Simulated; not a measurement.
**CsSnI3 (Pm-3m): charge-density difference against the sublattices, by script**

A script is to give a charge-density difference against the sublattices; the system is CsSnI3 (Pm-3m).

The COD cell was measured well above room temperature, so it is larger than a cold one.

Program: an electronic-structure code through its Python package. Level of theory: DFT PBE, plane waves, PAW. These are calculated values, not measurements.

## 1. Starting point

The structure is cubic, space group Pm-3m (No. 221). The conventional cell has a = 6.206 Å, b = 6.206 Å, c = 6.206 Å, α = 90.00°, β = 90.00°, γ = 90.00°. Around Cs (site symmetry m-3m) lie 12 I at 4.39 Å. Sn (site symmetry m-3m) is surrounded by 6 I at 3.10 Å. I (site symmetry 4/mmm) has 2 Sn at 3.10 Å and 4 Cs at 4.39 Å as nearest neighbours.

The script holds or builds the structure itself.

## 2. The code

Contents of run_drho.py:

```python
# -*- coding: utf-8 -*-
"""Density of CsSnI3 less that of its sublattices."""

import dft as az
import numpy as np

VECTORS = np.array([
    [6.2057, 0.0, 0.0],
    [0.0, 6.2057, 0.0],
    [0.0, 0.0, 6.2057],
])
SITES = [
    ("Cs", (0.0, 0.0, 0.0)),
    ("Sn", (0.5, 0.5, 0.5)),
    ("I", (0.0, 0.5, 0.5)),
    ("I", (0.5, 0.0, 0.5)),
    ("I", (0.5, 0.5, 0.0)),
]


def on_lattice(cell):
    crystal = az.Crystal(lattice=az.Lattice.of(cell))
    for symbol, position in SITES:
        crystal = crystal.atom(symbol, position)
    return crystal


def main():
    # same cell, cutoff and mesh for the crystal and its parts
    def solve(crystal):
        return (
            crystal.calculation()
            .functional("pbe")
            .occupations("fermi_dirac")
            .basis(460, grid_basis="typed")
            .kpoints(4, 4, 4)
            .density()  # keep the density on its grid
            .run(threads=1)
        )


    whole = solve(on_lattice(VECTORS))
    difference = whole.density().channels[0].density_e_per_ang3.copy()
    binding = whole.report["free_energy_ev"]
    for element in ["Cs", "Sn", "I"]:
        part = az.Crystal(lattice=az.Lattice.of(VECTORS))
        for symbol, position in SITES:
            if symbol == element:
                part = part.atom(symbol, position)
        alone = solve(part)
        difference -= alone.density().channels[0].density_e_per_ang3
        binding -= alone.report["free_energy_ev"]
        print(f"{element} sublattice: {alone.report['n_electrons']:g} electrons, {alone.report['n_iterations']} iterations")

    voxel = abs(np.linalg.det(VECTORS)) / difference.size
    print(f"energy of the crystal less its unpolarised sublattices: {binding / len(SITES):.4f} eV/atom")
    print(f"net charge of the difference {difference.sum() * voxel:.5f} e, charge rearranged {0.5 * np.abs(difference).sum() * voxel:.3f} e")
    print(f"extremes {difference.min():.4f} and {difference.max():.4f} e/A^3")
    for (symbol, position) in SITES:
        index = tuple(int(round(p * n)) % n for p, n in zip(position, difference.shape))
        print(f"  change of the pseudo-density at the grid point nearest {symbol}: {difference[index]:+.4f} e/A^3")


if __name__ == "__main__":
    main()
```

## 3. The input behind the calls

The engine receives this input (first run):

```yaml
crystal:
  lattice:
    - [6.2057, 0.0, 0.0]
    - [0.0, 6.2057, 0.0]
    - [0.0, 0.0, 6.2057]
  atoms:
    - { symbol: Cs, position: [0.0, 0.0, 0.0] }
    - { symbol: Sn, position: [0.5, 0.5, 0.5] }
    - { symbol: I, position: [0.0, 0.5, 0.5] }
    - { symbol: I, position: [0.5, 0.0, 0.5] }
    - { symbol: I, position: [0.5, 0.5, 0.0] }
basis:
  ecutwfc: 460.0
  fft_grid_basis: typed
kpoints:
  mp_grid:
    grid: [4, 4, 4]
hamiltonian:
  xc: pbe
scf:
  occupations:
    method: fermi_dirac
output:
  write_density: true
```

## 4. Running it

Command:

```sh
python run_drho.py
```

Output:

```text
Cs sublattice: 9 electrons, 6 iterations
Sn sublattice: 14 electrons, 7 iterations
I sublattice: 51 electrons, 7 iterations
energy of the crystal less its unpolarised sublattices: -2.1506 eV/atom
net charge of the difference 0.00000 e, charge rearranged 0.738 e
extremes -0.0411 and 0.0369 e/A^3
  change of the pseudo-density at the grid point nearest Cs: -0.0081 e/A^3
  change of the pseudo-density at the grid point nearest Sn: -0.0411 e/A^3
  change of the pseudo-density at the grid point nearest I: +0.0369 e/A^3
  change of the pseudo-density at the grid point nearest I: +0.0369 e/A^3
  change of the pseudo-density at the grid point nearest I: +0.0369 e/A^3
```

Wall time 14 s (1 thread of Arm Neoverse V1, shared host); peak memory 0.56 GiB.

## 5. What changed from run to run

The engine's inputs for the other runs:

Run 2, against run 1:

```diff
@@ -8,4 +7,0 @@
-    - { symbol: Sn, position: [0.5, 0.5, 0.5] }
-    - { symbol: I, position: [0.0, 0.5, 0.5] }
-    - { symbol: I, position: [0.5, 0.0, 0.5] }
-    - { symbol: I, position: [0.5, 0.5, 0.0] }
```

Run 3, against run 1:

```diff
@@ -7 +6,0 @@
-    - { symbol: Cs, position: [0.0, 0.0, 0.0] }
@@ -9,3 +7,0 @@
-    - { symbol: I, position: [0.0, 0.5, 0.5] }
-    - { symbol: I, position: [0.5, 0.0, 0.5] }
-    - { symbol: I, position: [0.5, 0.5, 0.0] }
```

Run 4, against run 1:

```diff
@@ -7,2 +6,0 @@
-    - { symbol: Cs, position: [0.0, 0.0, 0.0] }
-    - { symbol: Sn, position: [0.5, 0.5, 0.5] }
```

## 6. What the script built

Run 4 starts from these 3 atoms:

```xyz
3
Lattice="6.206 0.000 0.000 0.000 6.206 0.000 0.000 0.000 6.206" Properties=species:S:1:pos:R:3 pbc="T T T"
I     0.000    3.103    3.103
I     3.103    0.000    3.103
I     3.103    3.103    0.000
```

## 7. Run by run

From the records of these 4 runs:

```csv
run,system,energy (eV/atom),volume (Å³/atom),SCF cycles,CPU time (s)
1,CsSnI3 (5 atoms),-6847.6809,47.80,7,6.1
2,Cs (1 atom),-5670.5324,238.99,6,1.3
3,Sn (1 atom),-6020.9272,238.99,7,1.7
4,I (3 atoms),-7512.0639,79.66,7,3.8
```

Energies are free energies F = E - TS of the smeared occupations. Totals carry meaning only in balanced differences at one level of theory.

## 8. Outcome

| quantity | value |
| --- | --- |
| crystal less its sublattices | -2.1506 eV/atom |
| runs compared | 4 |

**Reading.** All 4 runs converged, in 6 to 7 cycles. Caveats:
- A cell with an odd number of electrons is run without spin, so a magnetic state may lie lower.
- Of the deposited cell: it was measured well above room temperature.
- Grid values close to the nuclei reflect the PAW or pseudopotential construction, not the all-electron fields.
- Charge moved counts every rearrangement, bonding and polarisation too, and is no transfer between atoms; the bare sublattices are artificial references.
